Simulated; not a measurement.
# GaN: single points about a listed cell, part 2 of 2

Aim: see how energy, forces, stress and gap of GaN answer to moves of single atoms, further strains and shifts, swapped elements, distortions that keep the symmetry, other functionals. Nothing is relaxed unless a step says so.

DFT PBE, scalar-relativistic, plane waves, PAW. The steps go on from the part before.

## (6) A distortion of lower symmetry

The COD entry's cell or inner coordinates are ideal or old and differ from later refinements, so a difference from it is no clean test against experiment.

Against the listed cell: strain xx, yy, zz, yz, xz, xy = -0.6, -2.5, -1.3, +0.3, +0.0, +0.0 %; atoms moved by 0.06 Å root mean square, at most 0.09 Å.

File input.yaml:

```yaml
crystal:
  lattice:
    - [3.1599656626, 0.0, 0.0]
    - [-1.5799828313, 2.6856347302, 0.0068849012]
    - [0.0, 0.012915, 5.09713722]
  atoms:
    - { symbol: Ga, position: [0.3316395308, 0.6632790616, 0.0014331916] }
    - { symbol: Ga, position: [0.6798672739, 0.3597345477, 0.5110745309] }
    - { symbol: "N", position: [0.3235933962, 0.6471867923, 0.3722044901] }
    - { symbol: "N", position: [0.6648997992, 0.3297995984, 0.8652877874] }
basis:
  ecutwfc: 420
kpoints:
  mp_grid: { grid: [12, 12, 6] }
hamiltonian:
  xc: pbe
scf:
  occupations: { method: gaussian, width: 0.02 }
output:
  forces: true
  stress: true
  eigenvalues: true
  populations: true
```

Output:

```text
Warning: RAYON_NUM_THREADS=1 ignored (pool sized by the plan → 1); use --threads N
Engine: dft, aarch64-unknown-linux-gnu
Pseudopotentials: kind: paw
Pseudopotential: Ga, paw, valence charge 13, recommended cutoff 420 eV (normal), Ga.paw
Pseudopotential: N, paw, valence charge 5, recommended cutoff 420 eV (normal), N.paw
Functional definition: PBE
  parameter kappa = 0.804
  parameter beta = 0.06672455060314922
  exchange = pbe_x(kappa = kappa, mu = beta*pi^2/3)
  correlation = pbe_c(beta = beta)
Crystal: 4 atoms, lattice volume = 43.257 Å³
Basis set: ecut = 420 eV, 841 PW (Γ), exchange–correlation on 48×48×72 points (8 copies of the dense FFT grid, shifted against one another)
Bands: 22, of which v1, the nominal top of the filled ones, is band 18 counted from 1 (17 counted from 0)
Symmetry: 2 space group operations
Space group: Cm (ITA 8), of the structure as read, at distance tolerance 3.5e-5 Å
k-points: 242 of 864 (time reversal used)
Non-local potential: Ga, projectors of the file, l = 0: 2, l = 1: 2, l = 2: 3, l = 3: 1
Non-local potential: N, projectors of the file, l = 0: 2, l = 1: 2, l = 2: 1
PAW form: soft (Blöchl's): semilocal exchange-correlation on the pseudo side does not see the compensation charge
PAW one-centre angular grid: Ga, 590 points (default); XC on 64 Gauss nodes
PAW one-centre angular grid: N, 110 points (default); XC on 64 Gauss nodes
Initial density: superposition of atomic densities (neutral atoms: chi_scale 0, normalization atom), corrected by the library's trained network
Initial wavefunctions: pseudopotential atomic-orbital guess
Functional: x = pbe(κ = 0.804, μ = 0.2195149727645171), c = pbe(β = 0.06672455060314922)
SCF iter   1: F=—  HF=-8335.449604 eV  |F-HF|=—  |Δ(HF+E_count)|=         —  Δρ=9.80e-4  dr2=2.17e-4  ethr=1.77e-3  ⟨swp⟩=5.5  Hψ=22770  notcnv=0
preconditioner: auto → Resta (q_TF=auto, 2.646 Å⁻¹)  ε∞=5.0  [insulator: Δε(μ)=1.999 eV  Ē_g=16.939 eV  σ=0.020 eV  W_gap=1.00  n_scr=20 (ndim 8)  ℏωp=33.9 eV  f_vac=0.003  D(μ)=0.00/eV (n_scr^D=0)  ε∞_Penn≈5.0]
SCF iter   2: F=—  HF=-8335.450247 eV  |F-HF|=—  |Δ(HF+E_count)|=   6.43e-4  Δρ=5.06e-4  dr2=4.70e-5  ethr=6.02e-7  ⟨swp⟩=2.2  Hψ=12125  notcnv=0
SCF iter   3: F=—  HF=-8335.450384 eV  |F-HF|=—  |Δ(HF+E_count)|=   1.36e-4  Δρ=1.81e-4  dr2=7.30e-6  ethr=1.30e-7  ⟨swp⟩=2.0  Hψ=9486  notcnv=0
SCF iter   4: F=—  HF=-8335.450397 eV  |F-HF|=—  |Δ(HF+E_count)|=   1.29e-5  Δρ=6.13e-5  dr2=1.09e-6  ethr=2.03e-8  ⟨swp⟩=2.0  Hψ=9652  notcnv=0
SCF iter   5: F=—  HF=-8335.450399 eV  |F-HF|=—  |Δ(HF+E_count)|=   2.06e-6  Δρ=2.02e-5  dr2=1.40e-7  ethr=3.04e-9  ⟨swp⟩=2.5  Hψ=9572  notcnv=0
SCF iter   6: F=-8335.450399 eV  HF=-8335.450399 eV  |F-HF|=8.59e-9  |Δ(HF+E_count)|=   2.10e-7  Δρ=9.09e-6  dr2=3.30e-8  ethr=2.78e-10  ⟨swp⟩=5.0  Hψ=23015  notcnv=0
SCF 1 converged in 6 iterations: F = -8335.450399 eV  dr2 = 3.30e-8
SCF converged after 6 iterations
Free energy (F): -8335.450399 eV
Harris-Foulkes:  -8335.450399 eV  (|F-HF|=8.59e-9)
Internal energy: -8335.450399 eV  (E = F + TS)
E sigma→0 (E₀):  -8335.450399 eV
Fermi energy:    11.791001 eV
--- Per-component energies (eV) ---
  E_band       = 16.389773
  E_kinetic    = 499.554032
  E_local      = -3822.389390  (includes V_loc(G=0)·N_el)
  E_nonlocal   = 949.089117
  E_hartree    = 1767.125157
  E_xc         = -259.522565
  E_vxc        = -270.818961  (∫ρ·V_xc dr)
  E_paw        = -4240.145352  (= ΣΔE_a)
  E_vpaw       = -873.293674  (= ΣTr[D̂ρ^β])
  E_aug_tail   = -0.000044  (compensation charges beyond the density's cutoff)
  E_ewald      = -3229.161355
  E_smearing   = -0.000000  (= −TS)
  E_closure    = -0.000000  (closes the sum)
  Σ components = -8335.450399   (vs F -8335.450399, Δ=0.00e0)
--- Forces (eV/Å), atoms counted from 1 ---
  atom   1  Ga     0.00000000    -0.21022715    -0.16090428
  atom   2  Ga     0.00000000    -1.08326079    -2.25088375
  atom   3  N      0.00000000     1.08192647     0.32478670
  atom   4  N      0.00000000     0.21155620     2.08700275
  max |Σ_I F_I| component: 5.27e-6 eV/Å
--- Stress (GPa, compression-positive) ---
       15.019405       0.000000       0.000000
        0.000000      13.458076      -3.486142
        0.000000      -3.486142      27.866051
  P = ⅓ Tr σ = 18.7812 GPa (187.812 kbar)
--- Band table (eV; the first three rows and the last of 242) ---
  k-point 0: bands = ["-5.9784", "-4.8027", "-3.0688", "-3.0498", "-3.0186", "-2.8798", "-2.8255", "-2.7446", "-2.7379", "-2.5685", "-2.5480", "-1.3100", "2.9072", "9.2011", "9.5830", "10.3413", "10.5185", "10.7885", "12.7936", "15.2801", "19.9484", "20.7317"]
  k-point 1: bands = ["-5.8927", "-4.8399", "-3.0566", "-3.0484", "-3.0169", "-2.8871", "-2.8341", "-2.7346", "-2.7252", "-2.5694", "-2.5531", "-1.6441", "3.4900", "9.2806", "9.5678", "9.6458", "10.4274", "10.7250", "13.4177", "15.3203", "19.7601", "20.7582"]
  k-point 2: bands = ["-5.6721", "-4.9602", "-3.0446", "-3.0365", "-2.9783", "-2.9019", "-2.8387", "-2.7134", "-2.7021", "-2.5723", "-2.5650", "-2.2395", "4.8270", "8.1061", "9.4966", "9.7782", "10.1885", "10.5773", "14.4030", "15.3626", "19.3553", "20.1830"]
  k-point 241: bands = ["-4.9131", "-4.5290", "-2.9577", "-2.9026", "-2.8871", "-2.7690", "-2.7498", "-2.7188", "-2.6309", "-2.5790", "-1.3266", "-1.1833", "4.2319", "4.4072", "6.9040", "7.3670", "8.5950", "8.7826", "16.5404", "16.7385", "18.5489", "18.8343"]
--- Löwdin populations: 4 sites ---
  site symbol       q [e]
     0     Ga     12.2079
     1     Ga     12.2150
     2      N      5.7493
     3      N      5.7513
  spilling = 0.002123 (of n_electrons = 36.000000)
```

Run time: 26 s. Hardware: 1 thread of an Arm CPU, shared host; peak memory 0.47 GiB.

Site by site:

```csv
atom,Löwdin electrons
Ga1,12.21
Ga2,12.21
N3,5.75
N4,5.75
```

Sizes of the forces (eV/Å): Ga1 0.26, Ga2 2.50, N3 1.13, N4 2.10.

## (7) A single atom displaced

Against the listed cell: atom 1 (Ga) moved by 0.15 Å.

File input.yaml:

```yaml
crystal:
  lattice:
    - [3.1799996605, 0.0, 0.0]
    - [-1.5899998303, 2.75396049, 0.0]
    - [0.0, 0.0, 5.166]
  atoms:
    - { symbol: Ga, position: [0.3396533861, 0.6353445034, 0.0195238095] }
    - { symbol: Ga, position: [0.6666666667, 0.3333333333, 0.5] }
    - { symbol: "N", position: [0.3333333333, 0.6666666667, 0.375] }
    - { symbol: "N", position: [0.6666666667, 0.3333333333, 0.875] }
basis:
  ecutwfc: 420
kpoints:
  mp_grid: { grid: [12, 12, 6] }
hamiltonian:
  xc: pbe
scf:
  occupations: { method: gaussian, width: 0.02 }
output:
  forces: true
  stress: true
  eigenvalues: true
```

Output, shortened:

```text
Warning: RAYON_NUM_THREADS=1 ignored (pool sized by the plan → 1); use --threads N
[...]
[... 4 set-up lines as earlier in the session ...]
[...]
Crystal: 4 atoms, lattice volume = 45.242 Å³
Basis set: ecut = 420 eV, 881 PW (Γ), exchange–correlation on 48×48×72 points (8 copies of the dense FFT grid, shifted against one another)
Bands: 22, of which v1, the nominal top of the filled ones, is band 18 counted from 1 (17 counted from 0)
Symmetry: 1 space group operations
Space group: P1 (ITA 1), of the structure as read, at distance tolerance 3.6e-5 Å
k-points: 436 of 864 (time reversal used)
[...]
SCF iter   1: F=—  HF=-8335.593477 eV  |F-HF|=—  |Δ(HF+E_count)|=         —  Δρ=9.19e-4  dr2=2.00e-4  ethr=1.77e-3  ⟨swp⟩=5.4  Hψ=40612  notcnv=0
[...]
SCF iter   6: F=-8335.594250 eV  HF=-8335.594250 eV  |F-HF|=4.16e-9  |Δ(HF+E_count)|=   1.89e-7  Δρ=7.31e-6  dr2=2.40e-8  ethr=2.78e-10  ⟨swp⟩=5.0  Hψ=42595  notcnv=0
[...]
SCF converged after 6 iterations
Free energy (F): -8335.594250 eV
[...]
E sigma→0 (E₀):  -8335.594250 eV
Fermi energy:    10.950605 eV
[...]
--- Forces (eV/Å), atoms counted from 1 ---
  atom   1  Ga    -0.92959907     0.83680208    -2.49409949
  atom   2  Ga     0.03866354    -0.03501309     0.72977489
  atom   3  N      0.01235174    -0.02573650     1.26509136
  atom   4  N      0.87858537    -0.77605610     0.49925371
[...]
--- Stress (GPa, compression-positive) ---
        7.436360      -1.844582      -2.044725
       -1.844583       3.870957       1.743614
       -2.044725       1.743614      14.847303
  P = ⅓ Tr σ = 8.7182 GPa (87.182 kbar)
--- Band table (eV; the first three rows and the last of 436) ---
[... band rows left out ...]
[...]
```

Run time: 37 s. Hardware: 1 thread of an Arm CPU, shared host; peak memory 0.65 GiB.

Sizes of the forces (eV/Å): Ga1 2.79, Ga2 0.73, N3 1.27, N4 1.27.

## (8) A single atom displaced

The change: atom 1 (Ga) moved by 0.05 Å.

Changes to input.yaml since step 7:

```diff
@@ -6,3 +6,3 @@
   atoms:
-    - { symbol: Ga, position: [0.3396533861, 0.6353445034, 0.0195238095] }
+    - { symbol: Ga, position: [0.3329191932, 0.6659767512, -0.0087030585] }
     - { symbol: Ga, position: [0.6666666667, 0.3333333333, 0.5] }
```

Output, shortened:

```text
Warning: RAYON_NUM_THREADS=1 ignored (pool sized by the plan → 1); use --threads N
[...]
[... 4 set-up lines as earlier in the session ...]
[...]
Crystal: 4 atoms, lattice volume = 45.242 Å³
Basis set: ecut = 420 eV, 881 PW (Γ), exchange–correlation on 48×48×72 points (8 copies of the dense FFT grid, shifted against one another)
Bands: 22, of which v1, the nominal top of the filled ones, is band 18 counted from 1 (17 counted from 0)
[... 2 set-up lines as earlier in the session ...]
k-points: 436 of 864 (time reversal used)
[...]
SCF iter   1: F=—  HF=-8335.781475 eV  |F-HF|=—  |Δ(HF+E_count)|=         —  Δρ=8.51e-4  dr2=1.89e-4  ethr=1.77e-3  ⟨swp⟩=5.3  Hψ=40266  notcnv=0
[...]
SCF iter   6: F=-8335.782212 eV  HF=-8335.782212 eV  |F-HF|=1.79e-8  |Δ(HF+E_count)|=   2.63e-7  Δρ=8.85e-6  dr2=3.81e-8  ethr=2.78e-10  ⟨swp⟩=5.0  Hψ=42091  notcnv=0
[...]
SCF converged after 6 iterations
Free energy (F): -8335.782212 eV
[...]
E sigma→0 (E₀):  -8335.782212 eV
Fermi energy:    10.832252 eV
[...]
--- Forces (eV/Å), atoms counted from 1 ---
  atom   1  Ga     0.00324887     0.02778622     0.74279619
  atom   2  Ga    -0.00010023    -0.00085813    -0.50787317
  atom   3  N     -0.00022769    -0.00197180    -0.16977948
  atom   4  N     -0.00292093    -0.02495656    -0.06515157
[...]
--- Stress (GPa, compression-positive) ---
        7.598542       0.007582       0.004685
        0.007582       7.468388       0.039894
        0.004685       0.039894       7.102765
  P = ⅓ Tr σ = 7.3899 GPa (73.899 kbar)
--- Band table (eV; the first three rows and the last of 436) ---
[... band rows left out ...]
[...]
```

It took 37 s on 1 thread of an Arm CPU, shared host; peak memory 0.65 GiB.

Sizes of the forces (eV/Å): Ga1 0.74, Ga2 0.51, N3 0.17, N4 0.07.

## (9) Another functional, on a distorted cell: LDA

The change: strain xx, yy, zz, yz, xz, xy = -0.3, -0.3, -0.3, +0.0, +0.0, +0.0 %.

File input.yaml:

```yaml
crystal:
  lattice:
    - [3.1719542613, 0.0, 0.0]
    - [-1.5859771307, 2.74699297, 0.0]
    - [0.0, 0.0, 5.15293002]
  atoms:
    - { symbol: Ga, position: [0.3333333333, 0.6666666667, 0.0] }
    - { symbol: Ga, position: [0.6666666667, 0.3333333333, 0.5] }
    - { symbol: "N", position: [0.3333333333, 0.6666666667, 0.375] }
    - { symbol: "N", position: [0.6666666667, 0.3333333333, 0.875] }
basis:
  ecutwfc: 420
kpoints:
  mp_grid: { grid: [12, 12, 6] }
hamiltonian:
  xc: lda
scf:
  occupations: { method: gaussian, width: 0.02 }
output:
  forces: true
  stress: true
  eigenvalues: true
```

Output, shortened:

```text
Warning: RAYON_NUM_THREADS=1 ignored (pool sized by the plan → 1); use --threads N
[...]
[... 3 set-up lines as earlier in the session ...]
Functional definition: SPW92
[...]
Crystal: 4 atoms, lattice volume = 44.899 Å³
Basis set: ecut = 420 eV, 881 PW (Γ)
Bands: 22, of which v1, the nominal top of the filled ones, is band 18 counted from 1 (17 counted from 0)
[... 2 set-up lines as earlier in the session ...]
k-points: 76 of 864 (time reversal used)
[...]
SCF iter   1: F=—  HF=-8164.204241 eV  |F-HF|=—  |Δ(HF+E_count)|=         —  Δρ=1.36e-2  dr2=7.85e-2  ethr=1.77e-3  ⟨swp⟩=5.4  Hψ=6985  notcnv=0
[...]
SCF iter   6: F=-8164.180987 eV  HF=-8164.180987 eV  |F-HF|=4.36e-9  |Δ(HF+E_count)|=   1.38e-6  Δρ=1.21e-5  dr2=7.20e-8  ethr=2.78e-10  ⟨swp⟩=3.0  Hψ=7628  notcnv=0
[...]
SCF converged after 6 iterations
Free energy (F): -8164.180987 eV
[...]
E sigma→0 (E₀):  -8164.180987 eV
Fermi energy:    10.610931 eV
[...]
--- Forces (eV/Å), atoms counted from 1 ---
  atom   1  Ga    -0.00000000     0.00000000    -0.12824843
  atom   2  Ga    -0.00000000     0.00000000    -0.12824843
  atom   3  N     -0.00000000     0.00000000     0.12825666
  atom   4  N      0.00000000     0.00000000     0.12825666
[...]
--- Stress (GPa, compression-positive) ---
       -3.779348       0.000000       0.000000
        0.000000      -3.779348       0.000000
        0.000000       0.000000      -1.569944
  P = ⅓ Tr σ = -3.0429 GPa (-30.429 kbar)
--- Band table (eV; the first three rows and the last of 76) ---
  k-point 0: bands = ["-6.4111", "-5.4980", "-4.0149", "-3.9925", "-3.9925", "-3.9276", "-3.9276", "-3.7332", "-3.7332", "-3.6284", "-3.6284", "-2.2360", "2.3218", "8.5146", "8.5146", "9.5354", "9.5987", "9.5987", "11.6231", "13.8441", "18.7415", "19.3820"]
[...]
```

Run time: 6.3 s. Hardware: 1 thread of an Arm CPU, shared host; peak memory 0.35 GiB.

## (10) Results

What follows sums up all 2 parts.

```
step                                          case  energy (meV/atom)  pressure (GPa)  largest force (eV/Å)  gap on the mesh (eV)
                          listed cell, run earlier                  0             7.3                  0.14                  1.96
   2          a distortion that keeps the symmetry             +175.4            30.8                  1.40                  2.41
   4   one element swapped, cell strained: Ga → Al                n/a            34.5                 10.71                  4.20
   5               a change within the space group             +376.6             9.2                  6.43                  1.23
   6                a distortion of lower symmetry              +86.5            18.8                  2.50                  2.01
   7                       a single atom displaced              +50.5             8.7                  2.79                  1.64
   8                       a single atom displaced               +3.5             7.4                  0.74                  1.97
   9  another functional, on a distorted cell: LDA                n/a            -3.0                  0.13                  2.02
```

Energies are counted from the listed cell, with the smearing taken to zero. Other atoms or functionals have another zero of energy (n/a). 

What this shows: At the listed geometry the pressure is 7.3 GPa and the largest force 0.14 eV/Å: not this functional's equilibrium. No comparable point lies below the listed cell. The costliest is step 5, at 377 meV/atom. Among the distorted cells of the listed formula and level the largest force, 6.43 eV/Å, comes in step 5, shared by 4 atoms. Among the distorted cells of the listed formula and level the gap runs from 1.23 eV to 2.41 eV.

The gaps are Kohn-Sham values of a semilocal functional, not quasiparticle or optical gaps. Such gaps usually fall short of the measured ones.
